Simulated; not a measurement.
# BClH₅NOSi: one molecule under many settings, part 2 of 2

Gaussian basis; the settings change from run to run.

### Step 7. PBE/def2-TZVP

This run has atoms shaken by 0.15 Å.

in.yaml

```yaml
crystal:
  periodic: [false, false, false]
  atoms:
    - {symbol: N, position_ang: [-1.211914, -1.142816, -0.191492]}
    - {symbol: B, position_ang: [0.191099, -0.865870, 0.094040]}
    - {symbol: O, position_ang: [1.083067, -1.512752, 0.674271]}
    - {symbol: Si, position_ang: [0.430377, 1.244194, 0.040907]}
    - {symbol: Cl, position_ang: [-1.222292, 1.937679, -1.017875]}
    - {symbol: H, position_ang: [-1.985927, -0.724522, -0.871796]}
    - {symbol: H, position_ang: [-1.445016, -2.277345, -0.538029]}
    - {symbol: H, position_ang: [2.022761, -1.141460, 1.149660]}
    - {symbol: H, position_ang: [0.497482, 1.871458, 1.080483]}
    - {symbol: H, position_ang: [1.532311, 1.774308, -0.935385]}
basis:
  gaussian: {orbitals: def2-TZVP}
hamiltonian: {xc: {name: PBE}}
```

Started as:

```console
dft run in.yaml --threads 4 --pin off --events-out ev --progress --plain --max-ram 10444MiB
```

The program printed:

```text
Functional definition: PBE
  name "PBE"
  cite "Perdew, Burke & Ernzerhof, Phys. Rev. Lett. 77, 3865 (1996) doi:10.1103/PhysRevLett.77.3865"
  parent pbe
  parameter kappa = 0.804
  parameter beta = 0.06672455060314922
  exchange = pbe_x(kappa = kappa, mu = beta*pi^2/3)
  correlation = pbe_c(beta = beta)
1203 factors; their error is unknown
mean field evaluation 1: about -24669.6552 eV, gradient 8.5e1 eV
mean field evaluation 2: about -24583.8959 eV, gradient 1.8e2 eV
mean field evaluation 4: about -24682.5988 eV, gradient 2.1e1 eV
mean field evaluation 8: about -24683.5137 eV, gradient 2.0e-1 eV
mean field evaluation 16: about -24683.4982 eV, gradient 5.2e-4 eV
mean field -24683.49819301 eV, -907.1018275170 hartree, gradient 3.9e-5 eV, S^2 0.000000; 0 other end points of the search recorded, 0 dependent functions left out
reference -24683.49823906 eV, -907.1018292093 hartree; 28, 28 occupied and 169, 169 virtual orbitals, 1203 factors
Total energy: -24683.49823906 eV, -907.1018292093 hartree
```

Wall time 1.6 s (4 threads of Arm Neoverse V1, shared host).

### Step 8. wB97X/ANO-RCC-VTZP

Options: atoms shaken by 0.15 Å, the search for lower states set to light.

in.yaml

```yaml
crystal:
  periodic: [false, false, false]
  atoms:
    - {symbol: N, position_ang: [-1.023454, -1.235357, -0.440418]}
    - {symbol: B, position_ang: [-0.010305, -0.826505, 0.158990]}
    - {symbol: O, position_ang: [1.149118, -1.714536, 0.623757]}
    - {symbol: Si, position_ang: [0.461270, 1.365729, 0.076869]}
    - {symbol: Cl, position_ang: [-1.238379, 2.123161, -0.912280]}
    - {symbol: H, position_ang: [-2.029945, -0.661231, -0.880719]}
    - {symbol: H, position_ang: [-1.342930, -2.097492, -0.167397]}
    - {symbol: H, position_ang: [1.598433, -1.020195, 0.904181]}
    - {symbol: H, position_ang: [0.435117, 1.920019, 1.250842]}
    - {symbol: H, position_ang: [1.478995, 1.612781, -0.776932]}
basis:
  gaussian: {orbitals: ANO-RCC-VTZP}
hamiltonian: {xc: {name: wB97X}}
scf: {lower_state_search: light}
```

The command is unchanged.

The program printed, cut to the lines that bear on the results:

```text
Functional definition: wB97X
  name "wB97X"
  cite "Chai & Head-Gordon, J. Chem. Phys. 128, 084106 (2008) doi:10.1063/1.2834918"
  cite "Becke, J. Chem. Phys. 107, 8554 (1997) doi:10.1063/1.475007"
[...]
  # The coefficients of nought are those of the uniform gas.
[...]
      + exact_x_lr(omega)
[...]
      + integral(e_c_pw_opposite_spin*poly(b97_u_opposite, 1, cos1, cos2, cos3, cos4))
1694 factors; their error is unknown
421 factors; integrals over basis functions are off by at most 1.0e-5 eV
[...]
mean field -24755.09304642 eV, -909.7328898512 hartree, gradient 9.1e-6 eV, S^2 0.000000; 0 other end points of the search recorded, 0 dependent functions left out
reference -24755.09299202 eV, -909.7328878519 hartree; 28, 28 occupied and 200, 200 virtual orbitals, 1694 factors
Total energy: -24755.09299202 eV, -909.7328878519 hartree
Relativity: scalar
```

It took 14 s on 4 threads of Arm Neoverse V1, shared host; peak memory 0.78 GiB.

### Step 9. PBE0-DH/def2-SVP

Options: relativity set to none.

in.yaml

```yaml
crystal:
  periodic: [false, false, false]
  atoms:
    - {symbol: N, position_ang: [-1.083788, -1.190477, -0.353400]}
    - {symbol: B, position_ang: [0.103353, -0.663653, 0.153174]}
    - {symbol: O, position_ang: [0.999061, -1.525934, 0.737061]}
    - {symbol: Si, position_ang: [0.411523, 1.337259, -0.013815]}
    - {symbol: Cl, position_ang: [-1.224000, 2.189643, -0.965915]}
    - {symbol: H, position_ang: [-1.783818, -0.619707, -0.793286]}
    - {symbol: H, position_ang: [-1.305472, -2.172086, -0.306735]}
    - {symbol: H, position_ang: [1.796974, -1.114373, 1.067932]}
    - {symbol: H, position_ang: [0.556155, 2.023828, 1.298815]}
    - {symbol: H, position_ang: [1.613112, 1.684201, -0.820732]}
basis:
  gaussian: {orbitals: def2-SVP}
hamiltonian: {xc: {name: PBE0-DH}, pseudopotentials: {relativity: none}}
```

Launched as before.

The program printed, cut to the lines that bear on the results:

```text
Functional definition: PBE0-DH
  name "PBE0-DH"
  cite "Brémond & Adamo, J. Chem. Phys. 135, 024106 (2011) doi:10.1063/1.3604569"
  cite "Perdew, Burke & Ernzerhof, Phys. Rev. Lett. 77, 3865 (1996) doi:10.1103/PhysRevLett.77.3865"
[...]
999 factors; integrals over basis functions are off by at most 1.3e-3 eV
[...]
mean field -24672.53324664 eV, -906.6988731705 hartree, gradient 2.4e-6 eV, S^2 0.000000; 0 other end points of the search recorded, 0 dependent functions left out
13 core orbitals not correlated: weight in the atoms' cores, before any rotation towards them, 1.000 or more for the frozen orbitals, at most 0.000 for the correlated occupied ones
reference -24672.53326386 eV, -906.6988738033 hartree; 15, 15 occupied and 75, 75 virtual orbitals, 999 factors
second order -22.44993848 eV of doubles, -0.00000000 eV of singles
Total energy: -24675.33950618 eV, -906.8020013061 hartree
```

Run time: 1.6 s. Hardware: 4 threads of Arm Neoverse V1, shared host.

### Step 10. wB97X-V/6-31G

Options: multiplicity 3, a grid of angular degree 23, finite nuclei.

Edit in.yaml of step 9 so:

```diff
@@ -14,3 +14,5 @@
 basis:
-  gaussian: {orbitals: def2-SVP}
-hamiltonian: {xc: {name: PBE0-DH}, pseudopotentials: {relativity: none}}
+  gaussian: {orbitals: 6-31G, final_grid: {core_spheres: 8, valence_spheres: 7, degree: 23}, nuclear_model: gaussian}
+magnetization: {spin_polarized: true, initial_magnetization: 2}
+hamiltonian: {xc: {name: wB97X-V}}
+output: {forces: true}
```

Same command.

The program printed, cut to the lines that bear on the results:

```text
Functional definition: wB97X-V
  name "wB97X-V"
  cite "Mardirossian & Head-Gordon, Phys. Chem. Chem. Phys. 16, 9904 (2014) doi:10.1039/C3CP54374A"
  cite "Becke, J. Chem. Phys. 107, 8554 (1997) doi:10.1063/1.475007"
  cite "Vydrov & Van Voorhis, J. Chem. Phys. 133, 244103 (2010) doi:10.1063/1.3521275"
[...]
      + integral(e_c_pw_opposite_spin*poly(b97_u_opposite, cos0, cos1)) + vv10(b, c)
773 factors; integrals over basis functions are off by at most 2.2e-4 eV
286 factors; integrals over basis functions are off by at most 3.8e-6 eV
[...]
mean field -24683.95800908 eV, -907.1187254462 hartree, gradient 1.6e-5 eV, S^2 2.005866; 6 other end points of the search recorded, 0 dependent functions left out
[...]
reference -24683.95800886 eV, -907.1187254381 hartree; 29, 27 occupied and 34, 36 virtual orbitals, 773 factors
Total energy: -24683.95800886 eV, -907.1187254381 hartree
Atom 0 at    -1.083788    -1.190477    -0.353400 Å, force    -0.323763     0.697337    -0.272220 eV/Å
Atom 1 at     0.103353    -0.663653     0.153174 Å, force    -0.746746    -2.565635     0.039657 eV/Å
Atom 2 at     0.999061    -1.525934     0.737061 Å, force    -0.492097     0.356363    -0.304069 eV/Å
Atom 3 at     0.411523     1.337259    -0.013815 Å, force     4.996587     0.271314     2.446520 eV/Å
Atom 4 at    -1.224000     2.189643    -0.965915 Å, force    -4.243870     1.959039    -2.429152 eV/Å
Atom 5 at    -1.783818    -0.619707    -0.793286 Å, force    -0.183532     0.074091    -0.103559 eV/Å
Atom 6 at    -1.305472    -2.172086    -0.306735 Å, force     0.147310    -0.278097     0.118510 eV/Å
Atom 7 at     1.796974    -1.114373     1.067932 Å, force     1.166592     0.279811     0.536184 eV/Å
Atom 8 at     0.556155     2.023828     1.298815 Å, force    -0.362078    -0.331807     0.386190 eV/Å
Atom 9 at     1.613112     1.684201    -0.820732 Å, force     0.041597    -0.462417    -0.418061 eV/Å
Dipole moment:    -0.030822    -0.615858     0.083259 e Å
```

Run time: 8.5 s. Hardware: 4 threads of Arm Neoverse V1, shared host.

Largest force 5.570 eV/Å, dipole 2.99 D, ⟨S²⟩ 2.006.

### Step 11. All runs side by side

```csv
level,charge,multiplicity,geometry,functions,energy (eV),time
PBE-QIDH/aug-pcseg-2,1,2,shaken,353,-24669.643,2.4 min
B2PLYP/STO-3G,0,1,relaxed,38,-24443.193,1.2 s
wPBEh/cc-pVDZ,0,1,shaken,103,-24681.313,1.5 s
MP2/pcseg-2,0,3,relaxed,228,-24657.907,79 s
wB97X-V/6-31++G**,0,1,relaxed,133,-24693.907,7.5 s
PBE/def2-TZVP,0,1,shaken,197,-24683.498,1.6 s
wB97X/ANO-RCC-VTZP,0,1,shaken,228,-24755.093,14 s
PBE0-DH/def2-SVP,0,1,relaxed,103,-24675.340,1.6 s
wB97X-V/6-31G,0,3,relaxed,63,-24683.958,8.5 s
```

### Step 12. Results

This closing draws on all 2 parts.

```
                                         quantity                          value
                                             runs                              9
                                         quickest           B2PLYP/STO-3G, 1.2 s
                                          slowest  PBE-QIDH/aug-pcseg-2, 2.4 min
spread of total energies, same state and geometry                       250.7 eV
                  dipole, same state and geometry                 1.66 to 2.98 D
```

**Reading.** Run time spans a factor of 114, from B2PLYP/STO-3G to PBE-QIDH/aug-pcseg-2. The jobs differ in tasks and options as well as level. Total energies at one charge and spin differ by 251 eV between levels, so only differences within one level mean anything. Some of these runs are scalar-relativistic and others not, which shifts the totals of all-electron atoms past neon by several eV an atom and more; core potentials, where a basis has them, take the core out of the total altogether. At the PBE0-D4/def2-TZVP geometry and in the same state, the sound runs without point charges leave forces up to 3.62 eV/Å (B2PLYP/STO-3G).
